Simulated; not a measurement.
# TaRu: candidate structures, part 3 of 3

Which of 3 starting structures gives the lowest energy for TaRu? Each is relaxed alike.

DFT PBE, scalar-relativistic, plane waves, PAW. Earlier steps stand in the parts before.

### 9 Candidate C: structure listed in a database for this formula (Cmmm, No. 65)

It takes space group Cmmm (No. 65, orthorhombic). The conventional cell has a = 3.308 Å, b = 4.683 Å, c = 4.162 Å, α = 90.00°, β = 90.00°, γ = 90.00°. Ta (site symmetry mmm) is surrounded by 4 Ru at 2.66 Å and 4 Ta at 2.87 Å. Around Ru (site symmetry mmm) lie 4 Ta at 2.66 Å and 4 Ru at 2.87 Å.

```
CELL_PARAMETERS angstrom
1.65412 -2.34161 0.00000
1.65412 2.34161 0.00000
0.00000 0.00000 4.16242
ATOMIC_POSITIONS crystal
Ta 0.50000 0.50000 0.50000
Ru 0.00000 0.00000 0.00000
```

### 10 A first look at the start (candidate C)

The input, input.yaml:

```yaml
crystal:
  lattice:
    - [1.654122, -2.341613, 0.0]
    - [1.654122, 2.341613, 0.0]
    - [0.0, 0.0, 4.162423]
  atoms:
    - { symbol: Ta, position: [0.5, 0.5, 0.5] }
    - { symbol: Ru, position: [0.0, 0.0, 0.0] }
basis:
  ecutwfc: 420
kpoints:
  mp_grid: { grid: [6, 6, 4] }
hamiltonian:
  xc: pbe
scf:
  occupations: { method: gaussian, width: 0.1 }
  lower_state_search: "off"
output:
  forces: true
  stress: true
  eigenvalues: true
```

Launch:

```console
$ dft run input.yaml --threads 1 --pin off --max-ram 2560MiB --backend cpu --events-out ev --progress --plain --runs-dir out
```

Output, shortened:

```text
Warning: RAYON_NUM_THREADS=1 ignored (pool sized by the plan → 1); use --threads N
[...]
[... 4 set-up lines as earlier in the session ...]
[...]
Crystal: 2 atoms, lattice volume = 32.245 Å³
[...]
--- Stress (GPa, compression-positive) ---
        1.121675       0.000000       0.000000
        0.000000      -1.384847      -0.000000
        0.000000      -0.000000      -0.676323
  P = ⅓ Tr σ = -0.3132 GPa (-3.132 kbar)
--- Band table (eV; the first three rows and the last of 39) ---
  k-point 0: bands = ["-52.0907", "-47.3456", "-22.2193", "-21.9699", "-21.8160", "-13.9022", "-13.4948", "-13.3629", "12.3698", "15.1342", "16.9458", "17.8989", "18.9641", "20.2245", "20.2432", "21.5512", "23.0329", "24.0854", "24.2790"]
[...]
```

It took 3.2 s on 1 thread of Intel Xeon at 2.50GHz (Skylake/Cascade Lake), shared host; peak memory 0.33 GiB.

From the probe: pressure -0.3 GPa, largest force 0.00 eV/Å, gap on this mesh none (metal). The gap decides the next run's mesh: 20×20×14 points.

### 11 Full relaxation (candidate C)

input.yaml: that of step 10 with these lines changed.

```diff
@@ -11,3 +11,3 @@
 kpoints:
-  mp_grid: { grid: [6, 6, 4] }
+  mp_grid: { grid: [20, 20, 14] }
 hamiltonian:
@@ -16,3 +16,2 @@
   occupations: { method: gaussian, width: 0.1 }
-  lower_state_search: "off"
 output:
@@ -21 +20,6 @@
   eigenvalues: true
+relax:
+  adjacent_minimum: "off"
+  f_tol: 0.01
+  max_steps: 80
+  cell: { stress_tol: 0.05 }
```

Launch:

```console
$ dft run input.yaml --threads 1 --pin off --max-ram 2560MiB --backend cpu --events-out ev --progress --plain --runs-dir out
```

Output:

```text
Warning: RAYON_NUM_THREADS=1 ignored (pool sized by the plan → 1); use --threads N
[... 9 set-up lines as earlier in the session ...]
Crystal: 2 atoms, lattice volume = 32.245 Å³
Basis set: ecut = 420 eV, 627 PW (Γ), exchange–correlation on 40×40×60 points (8 copies of the dense FFT grid, shifted against one another)
Bands: 19, of which v1, the nominal top of the filled ones, is band 15 counted from 1 (14 counted from 0)
Symmetry: 8 space group operations
Space group: Cmmm (ITA 65), of the structure as read, at distance tolerance 3.2e-5 Å
k-points: 888 of 5600
[... 8 set-up lines as earlier in the session ...]
SCF iter   1: F=—  HF=-15811.203276 eV  |F-HF|=—  |Δ(HF+E_count)|=         —  Δρ=7.05e-3  dr2=2.41e-2  ethr=1.77e-3  ⟨swp⟩=5.0  Hψ=70541  notcnv=0
preconditioner: auto → none  [metal: Δε(μ)=0.002 eV  Ē_g=5.453 eV  σ=0.100 eV  W_gap=0.01  n_scr=6 (ndim 8)  ℏωp=23.6 eV  f_vac=0.000  D(μ)=2.37/eV (n_scr^D=22)  sad-step TF]
SCF iter   2: F=—  HF=-15811.203114 eV  |F-HF|=—  |Δ(HF+E_count)|=   1.61e-4  Δρ=4.99e-3  dr2=1.65e-2  ethr=8.30e-5  ⟨swp⟩=1.6  Hψ=24584  notcnv=0
SCF iter   3: F=—  HF=-15811.201496 eV  |F-HF|=—  |Δ(HF+E_count)|=   1.62e-3  Δρ=1.05e-3  dr2=2.89e-4  ethr=5.67e-5  ⟨swp⟩=1.1  Hψ=16687  notcnv=0
SCF iter   4: F=—  HF=-15811.201483 eV  |F-HF|=—  |Δ(HF+E_count)|=   1.31e-5  Δρ=2.78e-4  dr2=1.11e-5  ethr=9.98e-7  ⟨swp⟩=2.2  Hψ=25236  notcnv=0
SCF iter   5: F=—  HF=-15811.201491 eV  |F-HF|=—  |Δ(HF+E_count)|=   7.41e-6  Δρ=8.24e-5  dr2=1.71e-6  ethr=3.84e-8  ⟨swp⟩=2.0  Hψ=28309  notcnv=0
SCF iter   6: F=-15811.201491 eV  HF=-15811.201491 eV  |F-HF|=2.50e-9  |Δ(HF+E_count)|=   2.90e-7  Δρ=9.82e-6  dr2=8.46e-9  ethr=3.45e-10  ⟨swp⟩=3.9  Hψ=76312  notcnv=0
SCF 1 converged in 6 iterations: F = -15811.201491 eV  dr2 = 8.46e-9
relax step   1: F+E_penalty+E_count = -15811.20149052 eV  Δ(F+E_penalty+E_count) = +0.000e0 eV  max|allowed force component| = 4.151e-30 eV/Å  Δτ_max = 0.0000 Å  P = -0.636 GPa  Ω = 32.245 Å³  (6 SCF iters, dr2 threshold 1.00e-7 eV, accepted)
Crystal: 2 atoms, lattice volume = 31.813 Å³
[... 2 set-up lines as earlier in the session ...]
iter 1 solved again at ethr=5.90e-5 eV; its pass at ethr=3.10e-3 eV (dr2=1.71e-2 eV) is discarded
SCF iter   1: F=—  HF=-15811.203359 eV  |F-HF|=—  |Δ(HF+E_count)|=         —  Δρ=5.18e-3  dr2=1.68e-2  ethr=5.90e-5  ⟨swp⟩=2.0  Hψ=99266  notcnv=0
preconditioner: auto → none  [metal: Δε(μ)=0.001 eV  Ē_g=5.523 eV  σ=0.100 eV  W_gap=0.00  n_scr=6 (ndim 8)  ℏωp=23.7 eV  f_vac=0.000  D(μ)=2.46/eV (n_scr^D=22)]
SCF iter   2: F=—  HF=-15811.201898 eV  |F-HF|=—  |Δ(HF+E_count)|=   1.46e-3  Δρ=2.12e-3  dr2=2.42e-3  ethr=5.78e-5  ⟨swp⟩=1.0  Hψ=16872  notcnv=0
SCF iter   3: F=—  HF=-15811.201645 eV  |F-HF|=—  |Δ(HF+E_count)|=   2.54e-4  Δρ=4.41e-4  dr2=7.24e-5  ethr=8.36e-6  ⟨swp⟩=1.0  Hψ=16895  notcnv=0
SCF iter   4: F=—  HF=-15811.201647 eV  |F-HF|=—  |Δ(HF+E_count)|=   2.60e-6  Δρ=1.08e-4  dr2=1.58e-6  ethr=2.50e-7  ⟨swp⟩=2.2  Hψ=22302  notcnv=0
iter 5 did not close the SCF: its close was put off for the readings that it lacked (scf_convergence_deferred on its scf_iter line)
SCF iter   5: F=-15811.201647 eV  HF=-15811.201647 eV  |F-HF|=8.04e-10  |Δ(HF+E_count)|=   2.53e-7  Δρ=1.64e-5  dr2=3.46e-8  ethr=5.45e-9  ⟨swp⟩=2.1  Hψ=29742  notcnv=0
SCF iter   6: F=-15811.201647 eV  HF=-15811.201647 eV  |F-HF|=1.93e-9  |Δ(HF+E_count)|=   6.83e-9  Δρ=4.31e-6  dr2=3.19e-9  ethr=1.19e-10  ⟨swp⟩=2.1  Hψ=58666  notcnv=0
SCF 2 converged in 6 iterations: F = -15811.201647 eV  dr2 = 3.19e-9
relax step   2: F+E_penalty+E_count = -15811.20164687 eV  Δ(F+E_penalty+E_count) = -1.563e-4 eV  max|allowed force component| = 1.578e-30 eV/Å  Δτ_max = 0.0000 Å  P = +2.302 GPa  Ω = 31.813 Å³  energy of the carried Pulay correction = +1.773e-4 eV  (6 SCF iters, dr2 threshold 2.00e-7 eV, rejected (line search))
Crystal: 2 atoms, lattice volume = 32.146 Å³
iter 1 solved again at ethr=4.95e-5 eV; its pass at ethr=3.10e-3 eV (dr2=1.43e-2 eV) is discarded
SCF iter   1: F=—  HF=-15811.206166 eV  |F-HF|=—  |Δ(HF+E_count)|=         —  Δρ=4.47e-3  dr2=1.51e-2  ethr=4.95e-5  ⟨swp⟩=1.9  Hψ=87962  notcnv=0
preconditioner: auto → none  [metal: Δε(μ)=0.001 eV  Ē_g=5.493 eV  σ=0.100 eV  W_gap=0.00  n_scr=6 (ndim 8)  ℏωp=23.6 eV  f_vac=0.000  D(μ)=2.41/eV (n_scr^D=22)]
SCF iter   2: F=—  HF=-15811.204942 eV  |F-HF|=—  |Δ(HF+E_count)|=   1.22e-3  Δρ=1.58e-3  dr2=1.63e-3  ethr=4.95e-5  ⟨swp⟩=1.0  Hψ=16872  notcnv=0
SCF iter   3: F=—  HF=-15811.204754 eV  |F-HF|=—  |Δ(HF+E_count)|=   1.88e-4  Δρ=4.96e-4  dr2=1.46e-4  ethr=5.63e-6  ⟨swp⟩=1.1  Hψ=16953  notcnv=0
SCF iter   4: F=—  HF=-15811.204740 eV  |F-HF|=—  |Δ(HF+E_count)|=   1.40e-5  Δρ=1.40e-4  dr2=2.73e-6  ethr=5.04e-7  ⟨swp⟩=1.1  Hψ=17123  notcnv=0
SCF iter   5: F=—  HF=-15811.204750 eV  |F-HF|=—  |Δ(HF+E_count)|=   9.74e-6  Δρ=2.30e-5  dr2=1.56e-7  ethr=9.41e-9  ⟨swp⟩=2.1  Hψ=24598  notcnv=0
SCF iter   6: F=—  HF=-15811.204750 eV  |F-HF|=—  |Δ(HF+E_count)|=   3.17e-8  Δρ=4.43e-6  dr2=2.48e-9  ethr=5.37e-10  ⟨swp⟩=2.3  Hψ=27653  notcnv=0
SCF iter   7: F=—  HF=-15811.204750 eV  |F-HF|=—  |Δ(HF+E_count)|=  4.82e-10  Δρ=9.43e-7  dr2=2.55e-10  ethr=8.55e-12  ⟨swp⟩=2.5  Hψ=29998  notcnv=0
SCF iter   8: F=-15811.204750 eV  HF=-15811.204750 eV  |F-HF|=3.64e-12  |Δ(HF+E_count)|=  1.82e-11  Δρ=1.91e-7  dr2=6.10e-12  ethr=1.00e-12  ⟨swp⟩=4.4  Hψ=84079  notcnv=0
the search or the solves at the SCF's close seem to have found levels that the self-consistency loop had missed (the run counts 1). By its estimate they hold under 1e-12 electrons; where the run keeps them, the occupations were computed again with them
SCF 3 converged in 8 iterations: F = -15811.204750 eV  dr2 = 6.10e-12
relax step   3: F+E_penalty+E_count = -15811.20474970 eV  Δ(F+E_penalty+E_count) = -3.259e-3 eV  max|allowed force component| = 2.860e-30 eV/Å  Δτ_max = 0.0000 Å  P = -0.059 GPa  Ω = 32.146 Å³  energy of the carried Pulay correction = +4.202e-5 eV  (8 SCF iters, accepted)
[... from here on, the SCF cycles and remarks between the steps are left out ...]
relax step   4: F+E_penalty+E_count = -15811.20771527 eV  Δ(F+E_penalty+E_count) = -2.966e-3 eV  max|allowed force component| = 1.972e-31 eV/Å  Δτ_max = 0.0000 Å  P = +0.657 GPa  Ω = 32.058 Å³  energy of the carried Pulay correction = +8.793e-5 eV  (6 SCF iters, dr2 threshold 2.00e-7 eV, accepted)
relax step   5: F+E_penalty+E_count = -15811.22192428 eV  Δ(F+E_penalty+E_count) = -1.421e-2 eV  max|allowed force component| = 3.155e-30 eV/Å  Δτ_max = 0.0000 Å  P = +1.367 GPa  Ω = 31.997 Å³  energy of the carried Pulay correction = +1.430e-4 eV  (6 SCF iters, dr2 threshold 2.00e-7 eV, accepted)
relax step   6: F+E_penalty+E_count = -15811.26584878 eV  Δ(F+E_penalty+E_count) = -4.392e-2 eV  max|allowed force component| = 1.183e-30 eV/Å  Δτ_max = 0.0000 Å  P = +2.340 GPa  Ω = 31.882 Å³  energy of the carried Pulay correction = +2.316e-4 eV  (6 SCF iters, dr2 threshold 2.00e-7 eV, accepted)
relax step   7: F+E_penalty+E_count = -15811.34742920 eV  Δ(F+E_penalty+E_count) = -8.158e-2 eV  max|allowed force component| = 1.578e-30 eV/Å  Δτ_max = 0.0000 Å  P = +2.495 GPa  Ω = 31.817 Å³  energy of the carried Pulay correction = +3.015e-4 eV  (6 SCF iters, dr2 threshold 2.00e-7 eV, accepted)
relax step   8: F+E_penalty+E_count = -15811.43337480 eV  Δ(F+E_penalty+E_count) = -8.595e-2 eV  max|allowed force component| = 2.958e-30 eV/Å  Δτ_max = 0.0000 Å  P = +2.675 GPa  Ω = 31.646 Å³  energy of the carried Pulay correction = +4.168e-4 eV  (6 SCF iters, dr2 threshold 2.00e-7 eV, accepted)
relax step   9: F+E_penalty+E_count = -15811.47110982 eV  Δ(F+E_penalty+E_count) = -3.774e-2 eV  max|allowed force component| = 1.578e-30 eV/Å  Δτ_max = 0.0000 Å  P = +0.020 GPa  Ω = 31.720 Å³  energy of the carried Pulay correction = +4.225e-4 eV  (6 SCF iters, dr2 threshold 2.00e-7 eV, accepted)
relax step  10: F+E_penalty+E_count = -15811.47122643 eV  Δ(F+E_penalty+E_count) = -1.166e-4 eV  max|allowed force component| = 1.578e-30 eV/Å  Δτ_max = 0.0000 Å  P = -0.041 GPa  Ω = 31.717 Å³  energy of the carried Pulay correction = +4.231e-4 eV  (6 SCF iters, dr2 threshold 2.00e-7 eV, accepted)
relax step  11: F+E_penalty+E_count = -15811.46565058 eV  Δ(F+E_penalty+E_count) = +5.576e-3 eV  max|allowed force component| = 1.420e-29 eV/Å  Δτ_max = 0.0000 Å  P = +4.093 GPa  Ω = 31.247 Å³  energy of the carried Pulay correction = +6.214e-4 eV  (6 SCF iters, dr2 threshold 3.09e-8 eV, rejected (line search))
relax step  12: F+E_penalty+E_count = -15811.47123363 eV  Δ(F+E_penalty+E_count) = -7.207e-6 eV  max|allowed force component| = 1.972e-30 eV/Å  Δτ_max = 0.0000 Å  P = +0.000 GPa  Ω = 31.711 Å³  energy of the carried Pulay correction = +4.251e-4 eV  (7 SCF iters, accepted)
relax step  13: F+E_penalty+E_count = -15811.53271233 eV  Δ(F+E_penalty+E_count) = -6.148e-2 eV  max|allowed force component| = 1.972e-30 eV/Å  Δτ_max = 0.0000 Å  P = +2.567 GPa  Ω = 31.711 Å³  stress off target by 7.13e0 GPa  SCF on the basis re-selected at this cell (its energy is not comparable with the rows above)  (7 SCF iters)
relax step  14: F+E_penalty+E_count = -15811.55422136 eV  Δ(F+E_penalty+E_count) = -2.151e-2 eV  max|allowed force component| = 1.972e-30 eV/Å  Δτ_max = 0.0000 Å  P = +1.443 GPa  Ω = 31.815 Å³  energy of the carried Pulay correction = -5.528e-5 eV  (6 SCF iters, dr2 threshold 2.00e-7 eV, accepted)
relax step  15: F+E_penalty+E_count = -15811.56151617 eV  Δ(F+E_penalty+E_count) = -7.295e-3 eV  max|allowed force component| = 2.524e-29 eV/Å  Δτ_max = 0.0000 Å  P = +0.437 GPa  Ω = 31.917 Å³  energy of the carried Pulay correction = -1.114e-4 eV  (6 SCF iters, dr2 threshold 2.00e-7 eV, accepted)
relax step  16: F+E_penalty+E_count = -15811.56246341 eV  Δ(F+E_penalty+E_count) = -9.472e-4 eV  max|allowed force component| = 1.972e-30 eV/Å  Δτ_max = 0.0000 Å  P = +0.006 GPa  Ω = 31.974 Å³  energy of the carried Pulay correction = -1.322e-4 eV  (6 SCF iters, dr2 threshold 2.00e-7 eV, accepted)
iter 1 solved again at ethr=3.99e-8 eV; its pass at ethr=3.10e-3 eV (dr2=1.16e-5 eV) is discarded
SCF iter   1: F=—  HF=-15811.562596 eV  |F-HF|=—  |Δ(HF+E_count)|=         —  Δρ=3.25e-4  dr2=1.11e-6  ethr=3.99e-8  ⟨swp⟩=3.0  Hψ=121251  notcnv=0
preconditioner: auto → none  [metal: Δε(μ)=0.005 eV  Ē_g=5.483 eV  σ=0.100 eV  W_gap=0.03  n_scr=6 (ndim 8)  ℏωp=23.7 eV  f_vac=0.000  D(μ)=1.73/eV (n_scr^D=18)]
SCF iter   2: F=—  HF=-15811.562669 eV  |F-HF|=—  |Δ(HF+E_count)|=   7.24e-5  Δρ=1.61e-4  dr2=2.42e-7  ethr=3.84e-9  ⟨swp⟩=1.0  Hψ=16873  notcnv=0
SCF iter   3: F=—  HF=-15811.562682 eV  |F-HF|=—  |Δ(HF+E_count)|=   1.36e-5  Δρ=1.05e-5  dr2=1.80e-9  ethr=8.36e-10  ⟨swp⟩=2.4  Hψ=24836  notcnv=0
SCF iter   4: F=—  HF=-15811.562682 eV  |F-HF|=—  |Δ(HF+E_count)|=   5.76e-8  Δρ=9.14e-7  dr2=1.08e-10  ethr=6.19e-12  ⟨swp⟩=2.2  Hψ=29496  notcnv=0
iter 5 did not close the SCF: its close was put off for the readings that it lacked (scf_convergence_deferred on its scf_iter line)
SCF iter   5: F=-15811.562682 eV  HF=-15811.562682 eV  |F-HF|=3.64e-12  |Δ(HF+E_count)|=  1.98e-10  Δρ=1.81e-7  dr2=3.08e-12  ethr=1.00e-12  ⟨swp⟩=1.7  Hψ=21710  notcnv=0
SCF iter   6: F=-15811.562682 eV  HF=-15811.562682 eV  |F-HF|=5.46e-12  |Δ(HF+E_count)|=  3.64e-12  Δρ=2.47e-8  dr2=8.31e-14  ethr=1.00e-12  ⟨swp⟩=3.9  Hψ=67009  notcnv=0
SCF 17 converged in 6 iterations: F = -15811.562682 eV  dr2 = 8.31e-14
relax step  17: F+E_penalty+E_count = -15811.56268220 eV  Δ(F+E_penalty+E_count) = -2.188e-4 eV  max|allowed force component| = 5.522e-30 eV/Å  Δτ_max = 0.0000 Å  P = +0.012 GPa  Ω = 31.974 Å³  stress off target by 2.95e-2 GPa  SCF on the basis re-selected at this cell (its energy is not comparable with the rows above)  (6 SCF iters)
basis re-selected at this cell: Δ(F+E_penalty+E_count) = -2.188e-4 eV, ΔP = +0.006 GPa vs the last step (what re-selecting the basis moved, of the pressure what is left beyond the Pulay correction that the steps carried, after the strain that the cell walked since its last selection, with what the two solves' SCF thresholds leave and, on support functions, any second-order correction that the steps lacked; it is no measure of the basis error at this ecutwfc). This SCF's stress stands 2.95e-2 GPa from its target on what of the cell is left free (relax.cell.stress_tol is 5.00e-2 GPa) and its largest allowed force component is 5.52e-30 eV/Å (relax.f_tol is 1.00e-2 eV/Å): within both
SCF converged after 6 iterations
Free energy (F): -15811.562682 eV
Harris-Foulkes:  -15811.562682 eV  (|F-HF|=5.46e-12)
Internal energy: -15811.554055 eV  (E = F + TS)
E sigma→0 (E₀):  -15811.558368 eV
Entropy (-TS):   -0.008628 eV (-4.314 meV/atom)
Fermi energy:    21.145438 eV
--- Per-component energies (eV) ---
  E_band       = -179.180493
  E_kinetic    = 879.754568
  E_local      = -1943.084443  (includes V_loc(G=0)·N_el)
  E_nonlocal   = 357.216730
  E_hartree    = 652.481859
  E_xc         = -409.143090
  E_vxc        = -443.414005  (∫ρ·V_xc dr)
  E_paw        = -11857.277128  (= ΣΔE_a)
  E_vpaw       = -334.617047  (= ΣTr[D̂ρ^β])
  E_aug_tail   = -0.000020  (compensation charges beyond the density's cutoff)
  E_ewald      = -3491.502531
  E_smearing   = -0.008628  (= −TS)
  E_closure    = 0.000000  (closes the sum)
  Σ components = -15811.562682   (vs F -15811.562682, Δ=0.00e0)
--- Forces (eV/Å), atoms counted from 1 ---
  atom   1  Ta    -0.00000000     0.00000000     0.00000000
  atom   2  Ru     0.00000000     0.00000000     0.00000000
  max |Σ_I F_I| component: 7.89e-30 eV/Å
--- Stress (GPa, compression-positive) ---
       -0.018516       0.000000      -0.000000
        0.000000       0.023948      -0.000000
       -0.000000      -0.000000       0.029522
  P = ⅓ Tr σ = 0.0117 GPa (0.117 kbar)
--- Band table (eV; the first three rows and the last of 888) ---
  k-point 0: bands = ["-51.7700", "-47.2691", "-21.7706", "-21.7240", "-21.7238", "-13.6950", "-13.5565", "-13.5564", "12.5561", "15.3939", "15.6275", "18.8188", "18.8228", "19.7089", "21.5388", "22.9360", "25.4171", "25.5210", "25.5257"]
  k-point 1: bands = ["-51.7698", "-47.2690", "-21.7720", "-21.7235", "-21.7233", "-13.7040", "-13.5570", "-13.5569", "12.6528", "15.4593", "15.6755", "18.8346", "18.8384", "19.7349", "21.4237", "22.9180", "25.2435", "25.2477", "25.3613"]
  k-point 2: bands = ["-51.7692", "-47.2690", "-21.7760", "-21.7221", "-21.7219", "-13.7293", "-13.5585", "-13.5584", "12.9368", "15.6449", "15.8181", "18.8828", "18.8862", "19.8101", "21.0994", "22.8461", "24.5982", "24.6015", "25.2040"]
  k-point 887: bands = ["-51.7425", "-47.2250", "-21.8550", "-21.8548", "-21.7730", "-13.9550", "-13.9549", "-13.7850", "17.3229", "17.7716", "17.7731", "17.9604", "18.6428", "18.6452", "20.7841", "21.4755", "24.7988", "26.2730", "28.6981"]
--- Relaxed structure (15 steps of the walk, 13 accepted, 2 SCFs on fresh bases) ---
  F+E_penalty+E_count = -15811.56268220 eV   max|allowed force component| = 5.522e-30 eV/Å   (the final SCF, on the basis selected at the relaxed cell)
  cell:  # Å, volume = 31.9738 Å³
    - [2.162365707297476, -2.161684090662922, -3.7998898040382594e-32]
    - [2.162365707297476, 2.161684090662922, 5.721607679831376e-32]
    - [2.4178998543373487e-32, 8.462649490180722e-32, 3.420127236870729]
  atoms:
    - { symbol: Ta, position: [0.5, 0.5, 0.49999999999999994] }
    - { symbol: Ru, position: [-3.1642391662039065e-35, -3.3168477666216424e-35, 6.588873714519077e-83] }
```

It took 18 min on 1 thread of Intel Xeon at 2.50GHz (Skylake/Cascade Lake), shared host; peak memory 0.76 GiB.

The steps of the relaxation:

| step | energy from step 1 (eV/cell) | largest force component (eV/Å) | pressure (GPa) | volume (Å³) |
| --- | --- | --- | --- | --- |
| 1 | 0.0000 | 0.0000 | -0.64 | 32.24 |
| 2 | -0.0002 | 0.0000 | 2.30 | 31.81 |
| 3 | -0.0033 | 0.0000 | -0.06 | 32.15 |
| 4 | -0.0062 | 0.0000 | 0.66 | 32.06 |
| 5 | -0.0204 | 0.0000 | 1.37 | 32.00 |
| 6 | -0.0644 | 0.0000 | 2.34 | 31.88 |
| 7 | -0.1459 | 0.0000 | 2.50 | 31.82 |
| 8 | -0.2319 | 0.0000 | 2.68 | 31.65 |
| 9 | -0.2696 | 0.0000 | 0.02 | 31.72 |
| 10 | -0.2697 | 0.0000 | -0.04 | 31.72 |
| 11 | -0.2642 | 0.0000 | 4.09 | 31.25 |
| 12 | -0.2697 | 0.0000 | 0.00 | 31.71 |
| 13 | -0.3312 | 0.0000 | 2.57 | 31.71 |
| 14 | -0.3527 | 0.0000 | 1.44 | 31.82 |
| 15 | -0.3600 | 0.0000 | 0.44 | 31.92 |
| 16 | -0.3610 | 0.0000 | 0.01 | 31.97 |
| 17 | -0.3612 | 0.0000 | 0.01 | 31.97 |

Step 1 is the start. Steps 13, 17 each repeat the geometry before them on a plane-wave basis chosen anew, so the energy can jump there without any move. Steps 2, 11 were tried and not accepted.

Lengths and angles in the start's conventional setting:

|  | before | after | change |
| --- | --- | --- | --- |
| a (Å) | 3.308 | 4.325 | +30.7 % |
| b (Å) | 4.683 | 4.323 | -7.7 % |
| c (Å) | 4.162 | 3.420 | -17.8 % |
| volume (Å³/atom) | 16.12 | 15.99 | -0.8 % |
| shortest distance (Å) | 2.658 | 2.756 | +3.7 % |
| space group (0.01 Å) | Cmmm | P4/mmm | changed |

The run keeps the 8 symmetry operations of the start, so it could not have lowered the symmetry.

### 12 Changed: mp_grid.grid [16, 16, 11], n_extra_bands 32

The input, input.yaml:

```yaml
crystal:
  lattice:
    - [2.1623657073, -2.1616840907, 0.0]
    - [2.1623657073, 2.1616840907, 0.0]
    - [0.0, 0.0, 3.4201272369]
  atoms:
    - { symbol: Ta, position: [0.5, 0.5, 0.5] }
    - { symbol: Ru, position: [0.0, 0.0, 0.0] }
basis:
  ecutwfc: 420
kpoints:
  mp_grid: { grid: [16, 16, 11] }
hamiltonian:
  xc: pbe
scf:
  occupations: { method: gaussian, width: 0.1 }
  n_extra_bands: 32
output:
  forces: true
  eigenvalues: true
  stress: true
```

Launch:

```console
$ dft run input.yaml --threads 1 --pin off --max-ram 2560MiB --backend cpu --events-out ev --progress --plain --runs-dir out
```

Output, shortened:

```text
Warning: RAYON_NUM_THREADS=1 ignored (pool sized by the plan → 1); use --threads N
scf.n_extra_bands = 32 over 15 filled bands (N_el = 29.0): the run solves 47 bands
[...]
[... 4 set-up lines as earlier in the session ...]
[...]
Crystal: 2 atoms, lattice volume = 31.974 Å³
[...]
E sigma→0 (E₀):  -15811.554260 eV
Entropy (-TS):   -0.011539 eV (-5.769 meV/atom)
Fermi energy:    21.154085 eV
[...]
--- Forces (eV/Å), atoms counted from 1 ---
  atom   1  Ta     0.00000000    -0.00000000     0.00000000
  atom   2  Ru    -0.00000000     0.00000000     0.00000000
[...]
--- Stress (GPa, compression-positive) ---
        0.023010       0.000000       0.000000
        0.000000       0.062744      -0.000000
        0.000000      -0.000000      -0.021659
  P = ⅓ Tr σ = 0.0214 GPa (0.214 kbar)
--- Band table (eV; the first three rows and the last of 438) ---
[...]
```

Wall time 42 s (1 thread of Intel Xeon at 2.50GHz (Skylake/Cascade Lake), shared host); peak memory 0.73 GiB.

| run | ending | energy change | pressure (GPa) | gap (eV) | force (eV/Å) | cycles | time |
| --- | --- | --- | --- | --- | --- | --- | --- |
| step 11 | converged | 0 | 0.0 | 0.00 | 0.00 | - | 18 min |
| variant | converged | +1.3 meV/atom | 0.0 | 0.00 | 0.00 | 7 | 42 s |

Changing the k-point mesh and band count moves the energy by +1.3 meV/atom. Sampling errors of the energy have no fixed sign. Of the settings changed, the mesh is the one that moves energies this far.

### 13 What came out

The summary covers parts 1 to 3. Changes of volume or cell count from the first structure of part 1.

Formation energies count from the elements, computed with the same settings in runs not shown here.

```
candidate                                                           start  space group at the end  atoms  volume (Å³/atom)  energy above the lowest (meV/atom)  gap on the mesh (eV)  formation energy (eV/atom)
        C  structure listed in a database for this formula (Cmmm, No. 65)                  P4/mmm      2             15.99                                 0.0                  0.00                      -0.309
        A           structure reported for this formula (P4/mmm, No. 123)                  P4/mmm      2             15.99                                 1.4                  0.00                      -0.308
        B            structure reported for this formula (Pm-3m, No. 221)                   Pm-3m      2             15.98                                37.1                  0.00                      -0.272
```

What this shows: C and A end within 1.4 meV/atom of each other in the same space group, most likely the same structure. Other structures, not tried here, may lie lower. Candidate C ended in another space group than at the start: Cmmm to P4/mmm. With -0.31 eV/atom the lowest lies under the elements, which doesn't yet make it stable against other compounds of them. The runs treat Ta without spin-orbit coupling.
